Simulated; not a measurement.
# The tellurium atom (triplet): from Hartree-Fock to the top rungs, def2-SVP

How much of the correlation energy of the tellurium atom (triplet) does each wave-function method recover here?

Program: an electronic-structure code, Gaussian basis. Level of theory: def2-SVP, core rule «outside noble gas», up to 9 orbitals frozen. These are calculated values, not measurements.

The runs, in order: UHF; CCSD(T) on ROHF; CCSD(T) on UHF; BCCD(T) on ROHF; CISD; CCSDT(Q) on ROHF; CCSDT(Q) on UHF; CISDTQ; CCSDTQ on ROHF; CCSDTQ on UHF; CASSCF and MRCISD+Q, 6 electrons in 4 orbitals; CASSCF and MRCISD+Q(relaxed), 6 electrons in 4 orbitals; CASSCF and NEVPT4(SD), 6 electrons in 4 orbitals; CASSCF and NEVPT2, 6 electrons in 4 orbitals; Full CI.

### Step 1. The atom

A free atom, in its lowest state of this spin that the program finds. No spin-orbit coupling is included. Elements past krypton take def2 core potentials.

1 atom, charge 0, spin multiplicity 3.

In the tables R marks a restricted open-shell determinant and U an unrestricted one; 'valence' is the active space of 6 electrons in 4 orbitals; energies count from the table's Hartree-Fock row.

### Step 2. UHF

The input, in.yaml:

```yaml
crystal:
  periodic: [false, false, false]
  atoms:
    - {symbol: Te, position_ang: [0.000000, 0.000000, 0.000000]}
basis:
  gaussian: {orbitals: def2-SVP}
magnetization: {spin_polarized: true, initial_magnetization: 2}
hamiltonian: {xc: hf}
output: {orbitals: {seedname: orbitals}}
```

Run with:

```sh
$ dft run in.yaml --threads 1 --pin off --events-out ev --progress --plain --max-ram 2393MiB
```

The log of the run:

```text
Functional definition: HF
  name "HF"
  cite "Fock, Z. Phys. 61, 126 (1930) doi:10.1007/BF01340294"
  parent pbe
  exchange = exact_x
  correlation = 0
144 factors; integrals over basis functions are off by at most 2.4e-4 eV
mean field evaluation 1: about -7265.2120 eV, gradient 3.5e0 eV
mean field evaluation 2: about -7265.2128 eV, gradient 3.5e0 eV
mean field evaluation 4: about -7265.3521 eV, gradient 2.9e-1 eV
mean field evaluation 8: about -7265.3534 eV, gradient 2.4e-5 eV
mean field evaluation 16: about -7265.3534 eV, gradient 5.3e-3 eV
mean field evaluation 32: about -7265.3534 eV, gradient 3.5e-3 eV
mean field -7265.35339475 eV, -266.9968126235 hartree, gradient 3.0e-5 eV, S^2 2.007358; 0 other end points of the search recorded, 0 dependent functions left out
reference -7265.35339475 eV, -266.9968126235 hartree; 13, 11 occupied and 13, 15 virtual orbitals, 144 factors
Total energy: -7265.35339475 eV, -266.9968126235 hartree
```

Run time: 0.09 s. Hardware: 1 thread of Intel Xeon 6975P-C, shared host.

From the report: ⟨S²⟩ of the determinant 2.007 (pure triplet: 2.00).

### Step 3. CCSD(T) on ROHF

The input, in.yaml:

```yaml
crystal:
  periodic: [false, false, false]
  atoms:
    - {symbol: Te, position_ang: [0.000000, 0.000000, 0.000000]}
basis:
  gaussian: {orbitals: def2-SVP}
magnetization: {spin_polarized: false, initial_magnetization: 2}
correlation: {method: ccsd_t, electrons: outside_noble_gas}
```

The command is unchanged.

The log of the run, cut to the lines that bear on the results:

```text
Functional definition: HF
  name "HF"
  cite "Fock, Z. Phys. 61, 126 (1930) doi:10.1007/BF01340294"
  parent pbe
[...]
144 factors; integrals over basis functions are off by at most 2.4e-4 eV
[...]
mean field -7265.25716557 eV, -266.9932762664 hartree, gradient 3.9e-6 eV, S^2 2.000000; 4 other end points of the search recorded, 0 dependent functions left out
[...]
9 core orbitals not correlated: weight in the atoms' cores, before any rotation towards them, 1.000 or more for the frozen orbitals, at most 0.000 for the correlated occupied ones
reference -7265.25716557 eV, -266.9932762664 hartree; 4, 2 occupied and 13, 15 virtual orbitals, 144 factors
second order -1.67486005 eV of doubles, -0.05479674 eV of singles
cycle   1  -2.00981315 eV  change   -2.8e-1 eV  update   3.6e-2
[...]
cycle   8  -2.08480181 eV  change   -1.4e-6 eV  update   6.0e-7
perturbative correction -0.02215828 eV, -0.0008143017 hartree
Total energy: -7267.36412565 eV, -267.0707056214 hartree
```

It took 0.27 s on 1 thread of Intel Xeon 6975P-C, shared host.

From the report: correlation -2.1070 eV; T1 0.012; largest double amplitude 0.06.

### Step 4. CCSD(T) on UHF

The input, in.yaml:

```yaml
crystal:
  periodic: [false, false, false]
  atoms:
    - {symbol: Te, position_ang: [0.000000, 0.000000, 0.000000]}
basis:
  gaussian: {orbitals: def2-SVP}
magnetization: {spin_polarized: true, initial_magnetization: 2}
correlation: {method: ccsd_t, electrons: outside_noble_gas}
```

Launched as before.

The log of the run, cut to the lines that bear on the results:

```text
Functional definition: HF
  name "HF"
  cite "Fock, Z. Phys. 61, 126 (1930) doi:10.1007/BF01340294"
  parent pbe
[...]
144 factors; integrals over basis functions are off by at most 2.4e-4 eV
[...]
mean field -7265.35339475 eV, -266.9968126235 hartree, gradient 1.4e-6 eV, S^2 2.007358; 4 other end points of the search recorded, 0 dependent functions left out
9 core orbitals not correlated: weight in the atoms' cores, before any rotation towards them, 1.000 or more for the frozen orbitals, at most 0.000 for the correlated occupied ones
reference -7265.35339475 eV, -266.9968126235 hartree; 4, 2 occupied and 13, 15 virtual orbitals, 144 factors
second order -1.62777217 eV of doubles, -0.00000000 eV of singles
cycle   1  -1.91528718 eV  change   -2.9e-1 eV  update   3.9e-2
[...]
cycle   8  -2.00373949 eV  change   -1.7e-6 eV  update   6.1e-7
perturbative correction -0.02069800 eV, -0.0007606376 hartree
Total energy: -7267.37783224 eV, -267.0712093293 hartree
```

It took 0.33 s on 1 thread of Intel Xeon 6975P-C, shared host.

From the report: ⟨S²⟩ of the determinant 2.007 (pure triplet: 2.00); correlation -2.0244 eV; T1 0.007; largest double amplitude 0.06.

### Step 5. BCCD(T) on ROHF

The input, in.yaml:

```yaml
crystal:
  periodic: [false, false, false]
  atoms:
    - {symbol: Te, position_ang: [0.000000, 0.000000, 0.000000]}
basis:
  gaussian: {orbitals: def2-SVP}
magnetization: {spin_polarized: false, initial_magnetization: 2}
correlation: {method: bccd_t, electrons: outside_noble_gas}
```

Launched as before.

The log of the run, cut to the lines that bear on the results:

```text
Functional definition: HF
  name "HF"
  cite "Fock, Z. Phys. 61, 126 (1930) doi:10.1007/BF01340294"
  parent pbe
[...]
144 factors; integrals over basis functions are off by at most 2.4e-4 eV
[...]
mean field -7265.25716557 eV, -266.9932762664 hartree, gradient 3.9e-6 eV, S^2 2.000000; 4 other end points of the search recorded, 0 dependent functions left out
[...]
9 core orbitals not correlated: weight in the atoms' cores, before any rotation towards them, 1.000 or more for the frozen orbitals, at most 0.000 for the correlated occupied ones
reference -7265.25716557 eV, -266.9932762664 hartree; 4, 2 occupied and 13, 15 virtual orbitals, 144 factors
second order -1.67486005 eV of doubles, -0.05479674 eV of singles
cycle   1  -2.01083903 eV  change   -2.8e-1 eV  update   3.6e-2
[...]
cycle   8  -2.08576180 eV  change   -1.3e-6 eV  update   5.8e-7
perturbative correction -0.02137102 eV, -0.0007853703 hartree
Total energy: -7267.36429839 eV, -267.0707119693 hartree
```

Wall time 0.36 s (1 thread of Intel Xeon 6975P-C, shared host).

From the report: correlation -2.1071 eV; largest double amplitude 0.06.

### Step 6. CISD

in.yaml: that of step 5 with these lines changed.

```diff
@@ -7,2 +7,2 @@
 magnetization: {spin_polarized: false, initial_magnetization: 2}
-correlation: {method: bccd_t, electrons: outside_noble_gas}
+correlation: {active_space: {ras: {orbitals: [2, 2, 13], electrons: 6, max_holes: 2, max_particles: 2}, fixed_orbitals: true}}
```

Same command.

The log of the run:

```text
Functional definition: HF
  name "HF"
  cite "Fock, Z. Phys. 61, 126 (1930) doi:10.1007/BF01340294"
  parent pbe
  exchange = exact_x
  correlation = 0
144 factors; integrals over basis functions are off by at most 2.4e-4 eV
mean field evaluation 1: about -7265.1728 eV, gradient 3.2e0 eV
mean field evaluation 2: about -7265.1728 eV, gradient 3.2e0 eV
mean field evaluation 4: about -7265.2568 eV, gradient 2.2e-1 eV
mean field evaluation 8: about -7265.2572 eV, gradient 3.0e-6 eV
mean field evaluation 16: about -7265.2572 eV, gradient 3.4e-7 eV
mean field evaluation 32: about -7265.2572 eV, gradient 5.5e-4 eV
mean field -7265.25716557 eV, -266.9932762664 hartree, gradient 3.9e-6 eV, S^2 2.000000; 3 other end points of the search recorded, 0 dependent functions left out
reference -7265.25716557 eV, -266.9932762664 hartree; 13, 11 occupied and 13, 15 virtual orbitals, 144 factors
state -7267.29520014 eV, -267.0681726554 hartree
Total energy: -7267.29520014 eV, -267.0681726554 hartree
```

It took 0.48 s on 1 thread of Intel Xeon 6975P-C, shared host.

From the report: 892 determinants.

### Step 7. CCSDT(Q) on ROHF

The input, in.yaml:

```yaml
crystal:
  periodic: [false, false, false]
  atoms:
    - {symbol: Te, position_ang: [0.000000, 0.000000, 0.000000]}
basis:
  gaussian: {orbitals: def2-SVP}
magnetization: {spin_polarized: false, initial_magnetization: 2}
correlation: {method: ccsdt_q, electrons: outside_noble_gas}
```

Launched as before.

The log of the run, cut to the lines that bear on the results:

```text
Functional definition: HF
  name "HF"
  cite "Fock, Z. Phys. 61, 126 (1930) doi:10.1007/BF01340294"
  parent pbe
[...]
212 factors; integrals over basis functions are off by at most 2.5e-8 eV
[...]
mean field -7265.25716507 eV, -266.9932762480 hartree, gradient 3.3e-6 eV, S^2 2.000000; 4 other end points of the search recorded, 0 dependent functions left out
[...]
9 core orbitals not correlated: weight in the atoms' cores, before any rotation towards them, 1.000 or more for the frozen orbitals, at most 0.000 for the correlated occupied ones
reference -7265.25716507 eV, -266.9932762480 hartree; 4, 2 occupied and 13, 15 virtual orbitals, 212 factors
second order -1.67492647 eV of doubles, -0.05479679 eV of singles
cycle   1  -2.00987913 eV  change   -2.8e-1 eV  update   3.9e-2
[...]
cycle   9  -2.11244500 eV  change   -1.2e-8 eV  update   6.7e-7
perturbative correction -0.00239862 eV, -0.0000881475 hartree
Total energy: -7267.37200868 eV, -267.0709953174 hartree
```

Run time: 1.3 s. Hardware: 1 thread of Intel Xeon 6975P-C, shared host.

From the report: correlation -2.1148 eV; T1 0.012; largest double amplitude 0.06.

### Step 8. CCSDT(Q) on UHF

The input, in.yaml:

```yaml
crystal:
  periodic: [false, false, false]
  atoms:
    - {symbol: Te, position_ang: [0.000000, 0.000000, 0.000000]}
basis:
  gaussian: {orbitals: def2-SVP}
magnetization: {spin_polarized: true, initial_magnetization: 2}
correlation: {method: ccsdt_q, electrons: outside_noble_gas}
```

The command is unchanged.

The log of the run, cut to the lines that bear on the results:

```text
Functional definition: HF
  name "HF"
  cite "Fock, Z. Phys. 61, 126 (1930) doi:10.1007/BF01340294"
  parent pbe
[...]
212 factors; integrals over basis functions are off by at most 2.5e-8 eV
[...]
mean field -7265.35339432 eV, -266.9968126079 hartree, gradient 2.0e-6 eV, S^2 2.007358; 4 other end points of the search recorded, 0 dependent functions left out
9 core orbitals not correlated: weight in the atoms' cores, before any rotation towards them, 1.000 or more for the frozen orbitals, at most 0.000 for the correlated occupied ones
reference -7265.35339432 eV, -266.9968126079 hartree; 4, 2 occupied and 13, 15 virtual orbitals, 212 factors
second order -1.62783813 eV of doubles, -0.00000000 eV of singles
cycle   1  -1.91535295 eV  change   -2.9e-1 eV  update   4.1e-2
[...]
cycle   9  -2.02951625 eV  change   -1.2e-7 eV  update   7.4e-7
perturbative correction -0.00227988 eV, -0.0000837841 hartree
Total energy: -7267.38519045 eV, -267.0714797384 hartree
```

Wall time 1.3 s (1 thread of Intel Xeon 6975P-C, shared host).

From the report: ⟨S²⟩ of the determinant 2.007 (pure triplet: 2.00); correlation -2.0318 eV; T1 0.007; largest double amplitude 0.06.

### Step 9. CISDTQ

The input, in.yaml:

```yaml
crystal:
  periodic: [false, false, false]
  atoms:
    - {symbol: Te, position_ang: [0.000000, 0.000000, 0.000000]}
basis:
  gaussian: {orbitals: def2-SVP}
magnetization: {spin_polarized: false, initial_magnetization: 2}
correlation: {active_space: {ras: {orbitals: [2, 2, 13], electrons: 6, max_holes: 4, max_particles: 4}, fixed_orbitals: true}}
```

Launched as before.

The log of the run:

```text
Functional definition: HF
  name "HF"
  cite "Fock, Z. Phys. 61, 126 (1930) doi:10.1007/BF01340294"
  parent pbe
  exchange = exact_x
  correlation = 0
144 factors; integrals over basis functions are off by at most 2.4e-4 eV
mean field evaluation 1: about -7265.1728 eV, gradient 3.2e0 eV
mean field evaluation 2: about -7265.1728 eV, gradient 3.2e0 eV
mean field evaluation 4: about -7265.2568 eV, gradient 2.2e-1 eV
mean field evaluation 8: about -7265.2572 eV, gradient 3.0e-6 eV
mean field evaluation 16: about -7265.2572 eV, gradient 3.4e-7 eV
mean field evaluation 32: about -7265.2572 eV, gradient 5.5e-4 eV
mean field -7265.25716557 eV, -266.9932762664 hartree, gradient 3.9e-6 eV, S^2 2.000000; 3 other end points of the search recorded, 0 dependent functions left out
reference -7265.25716557 eV, -266.9932762664 hartree; 13, 11 occupied and 13, 15 virtual orbitals, 144 factors
state -7267.37131471 eV, -267.0709698143 hartree
Total energy: -7267.37131471 eV, -267.0709698143 hartree
```

It took 1.1 s on 1 thread of Intel Xeon 6975P-C, shared host.

From the report: 25,268 determinants.

### Step 10. CCSDTQ on ROHF

The input, in.yaml:

```yaml
crystal:
  periodic: [false, false, false]
  atoms:
    - {symbol: Te, position_ang: [0.000000, 0.000000, 0.000000]}
basis:
  gaussian: {orbitals: def2-SVP}
magnetization: {spin_polarized: false, initial_magnetization: 2}
correlation: {method: ccsdtq, electrons: outside_noble_gas}
```

Same command.

The log of the run, cut to the lines that bear on the results:

```text
Functional definition: HF
  name "HF"
  cite "Fock, Z. Phys. 61, 126 (1930) doi:10.1007/BF01340294"
  parent pbe
[...]
212 factors; integrals over basis functions are off by at most 2.5e-8 eV
[...]
mean field -7265.25716507 eV, -266.9932762480 hartree, gradient 3.3e-6 eV, S^2 2.000000; 4 other end points of the search recorded, 0 dependent functions left out
[...]
9 core orbitals not correlated: weight in the atoms' cores, before any rotation towards them, 1.000 or more for the frozen orbitals, at most 0.000 for the correlated occupied ones
reference -7265.25716507 eV, -266.9932762480 hartree; 4, 2 occupied and 13, 15 virtual orbitals, 212 factors
second order -1.67492647 eV of doubles, -0.05479679 eV of singles
cycle   1  -2.00987913 eV  change   -2.8e-1 eV  update   3.9e-2
[...]
cycle  10  -2.11532034 eV  change    3.0e-7 eV  update   2.4e-7
Total energy: -7267.37248540 eV, -267.0710128365 hartree
```

Run time: 5.5 s. Hardware: 1 thread of Intel Xeon 6975P-C, shared host.

From the report: correlation -2.1153 eV; T1 0.012; largest double amplitude 0.06.

### Step 11. CCSDTQ on UHF

The input, in.yaml:

```yaml
crystal:
  periodic: [false, false, false]
  atoms:
    - {symbol: Te, position_ang: [0.000000, 0.000000, 0.000000]}
basis:
  gaussian: {orbitals: def2-SVP}
magnetization: {spin_polarized: true, initial_magnetization: 2}
correlation: {method: ccsdtq, electrons: outside_noble_gas}
```

Same command.

The log of the run, cut to the lines that bear on the results:

```text
Functional definition: HF
  name "HF"
  cite "Fock, Z. Phys. 61, 126 (1930) doi:10.1007/BF01340294"
  parent pbe
[...]
212 factors; integrals over basis functions are off by at most 2.5e-8 eV
[...]
mean field -7265.35339432 eV, -266.9968126079 hartree, gradient 2.0e-6 eV, S^2 2.007358; 4 other end points of the search recorded, 0 dependent functions left out
9 core orbitals not correlated: weight in the atoms' cores, before any rotation towards them, 1.000 or more for the frozen orbitals, at most 0.000 for the correlated occupied ones
reference -7265.35339432 eV, -266.9968126079 hartree; 4, 2 occupied and 13, 15 virtual orbitals, 212 factors
second order -1.62783813 eV of doubles, -0.00000000 eV of singles
cycle   1  -1.91535295 eV  change   -2.9e-1 eV  update   4.1e-2
[...]
cycle  10  -2.03230401 eV  change    3.4e-7 eV  update   2.7e-7
Total energy: -7267.38569833 eV, -267.0714984026 hartree
```

Wall time 6.5 s (1 thread of Intel Xeon 6975P-C, shared host).

From the report: ⟨S²⟩ of the determinant 2.007 (pure triplet: 2.00); correlation -2.0323 eV; T1 0.007; largest double amplitude 0.06.

### Step 12. CASSCF and MRCISD+Q, 6 electrons in 4 orbitals

The input, in.yaml:

```yaml
crystal:
  periodic: [false, false, false]
  atoms:
    - {symbol: Te, position_ang: [0.000000, 0.000000, 0.000000]}
basis:
  gaussian: {orbitals: def2-SVP}
magnetization: {spin_polarized: false, initial_magnetization: 2}
correlation: {method: fic_mrcisd_q, electrons: outside_noble_gas, active_space: {window: {electrons: 6, orbitals: 4}, shells: [{species: Te, l: s, shell: 5}, {species: Te, l: p, shell: 5}]}}
```

Same command.

The log of the run, cut to the lines that bear on the results:

```text
Functional definition: HF
  name "HF"
  cite "Fock, Z. Phys. 61, 126 (1930) doi:10.1007/BF01340294"
  parent pbe
[...]
212 factors; integrals over basis functions are off by at most 2.5e-8 eV
[...]
mean field -7265.25716507 eV, -266.9932762480 hartree, gradient 3.3e-6 eV, S^2 2.000000; 3 other end points of the search recorded, 0 dependent functions left out
reference -7265.25716507 eV, -266.9932762480 hartree; 13, 11 occupied and 13, 15 virtual orbitals, 212 factors
state -7265.25716507 eV, -266.9932762480 hartree
contracted CI cycle   1: correlation 0.00000000 eV, 0.0000000000 hartree, residual 9.28e0 eV
contracted CI cycle   2: correlation -1.97009436 eV, -0.0723996322 hartree, residual 1.58e0 eV
contracted CI cycle   3: correlation -2.03224493 eV, -0.0746836237 hartree, residual 2.40e-1 eV
contracted CI cycle   4: correlation -2.03345638 eV, -0.0747281436 hartree, residual 6.33e-2 eV
contracted CI cycle   5: correlation -2.03349077 eV, -0.0747294076 hartree, residual 1.22e-2 eV
contracted CI cycle   6: correlation -2.03349138 eV, -0.0747294298 hartree, residual 2.59e-3 eV
contracted CI cycle   7: correlation -2.03349140 eV, -0.0747294306 hartree, residual 4.45e-4 eV
state -7265.25716507 eV, -266.9932762480 hartree; corrected -7267.39684562 eV, -267.0719080581 hartree
Total energy: -7267.39684562 eV, -267.0719080581 hartree
Checks for a lower state left out: starts, orbital_swaps
```

It took 0.3 s on 1 thread of Intel Xeon 6975P-C, shared host.

From the report: 2 determinants; active occupations 2.00, 2.00, 1.00, 1.00.

### Step 13. CASSCF and MRCISD+Q(relaxed), 6 electrons in 4 orbitals

The input, in.yaml:

```yaml
crystal:
  periodic: [false, false, false]
  atoms:
    - {symbol: Te, position_ang: [0.000000, 0.000000, 0.000000]}
basis:
  gaussian: {orbitals: def2-SVP}
magnetization: {spin_polarized: false, initial_magnetization: 2}
correlation: {method: fic_mrcisd_q_relaxed, electrons: outside_noble_gas, active_space: {window: {electrons: 6, orbitals: 4}, shells: [{species: Te, l: s, shell: 5}, {species: Te, l: p, shell: 5}]}}
```

Launched as before.

The log of the run, cut to the lines that bear on the results:

```text
Functional definition: HF
  name "HF"
  cite "Fock, Z. Phys. 61, 126 (1930) doi:10.1007/BF01340294"
  parent pbe
[...]
212 factors; integrals over basis functions are off by at most 2.5e-8 eV
[...]
mean field -7265.25716507 eV, -266.9932762480 hartree, gradient 3.3e-6 eV, S^2 2.000000; 3 other end points of the search recorded, 0 dependent functions left out
reference -7265.25716507 eV, -266.9932762480 hartree; 13, 11 occupied and 13, 15 virtual orbitals, 212 factors
state -7265.25716507 eV, -266.9932762480 hartree
contracted CI cycle   1: correlation 0.00000000 eV, 0.0000000000 hartree, residual 9.28e0 eV
contracted CI cycle   2: correlation -1.97009436 eV, -0.0723996322 hartree, residual 1.58e0 eV
contracted CI cycle   3: correlation -2.03224493 eV, -0.0746836237 hartree, residual 2.40e-1 eV
contracted CI cycle   4: correlation -2.03345638 eV, -0.0747281436 hartree, residual 6.33e-2 eV
contracted CI cycle   5: correlation -2.03349077 eV, -0.0747294076 hartree, residual 1.22e-2 eV
contracted CI cycle   6: correlation -2.03349138 eV, -0.0747294298 hartree, residual 2.59e-3 eV
contracted CI cycle   7: correlation -2.03349140 eV, -0.0747294306 hartree, residual 4.45e-4 eV
state -7265.25716507 eV, -266.9932762480 hartree; corrected -7267.39684562 eV, -267.0719080581 hartree
Total energy: -7267.39684562 eV, -267.0719080581 hartree
Checks for a lower state left out: starts, orbital_swaps
```

Wall time 0.33 s (1 thread of Intel Xeon 6975P-C, shared host).

From the report: 2 determinants; active occupations 2.00, 2.00, 1.00, 1.00.

### Step 14. CASSCF and NEVPT4(SD), 6 electrons in 4 orbitals

The input, in.yaml:

```yaml
crystal:
  periodic: [false, false, false]
  atoms:
    - {symbol: Te, position_ang: [0.000000, 0.000000, 0.000000]}
basis:
  gaussian: {orbitals: def2-SVP}
magnetization: {spin_polarized: false, initial_magnetization: 2}
correlation: {method: fic_nevpt4_sd, electrons: outside_noble_gas, active_space: {window: {electrons: 6, orbitals: 4}, shells: [{species: Te, l: s, shell: 5}, {species: Te, l: p, shell: 5}]}}
```

Same command.

The log of the run:

```text
Functional definition: HF
  name "HF"
  cite "Fock, Z. Phys. 61, 126 (1930) doi:10.1007/BF01340294"
  parent pbe
  exchange = exact_x
  correlation = 0
212 factors; integrals over basis functions are off by at most 2.5e-8 eV
mean field evaluation 1: about -7265.1728 eV, gradient 3.2e0 eV
mean field evaluation 2: about -7265.1728 eV, gradient 3.2e0 eV
mean field evaluation 4: about -7265.2569 eV, gradient 2.2e-1 eV
mean field evaluation 8: about -7265.2572 eV, gradient 2.3e-6 eV
mean field evaluation 16: about -7265.2572 eV, gradient 3.4e-7 eV
mean field evaluation 32: about -7265.2572 eV, gradient 6.0e-4 eV
mean field -7265.25716507 eV, -266.9932762480 hartree, gradient 3.3e-6 eV, S^2 2.000000; 3 other end points of the search recorded, 0 dependent functions left out
reference -7265.25716507 eV, -266.9932762480 hartree; 13, 11 occupied and 13, 15 virtual orbitals, 212 factors
state -7265.25716507 eV, -266.9932762480 hartree
state -7265.25716507 eV, -266.9932762480 hartree; corrected -7267.34088488 eV, -267.0698515387 hartree
Total energy: -7267.34088488 eV, -267.0698515387 hartree
Checks for a lower state left out: starts, orbital_swaps
```

Run time: 0.3 s. Hardware: 1 thread of Intel Xeon 6975P-C, shared host.

From the report: 2 determinants; active occupations 2.00, 2.00, 1.00, 1.00.

(Continued in part 2 of 2.)
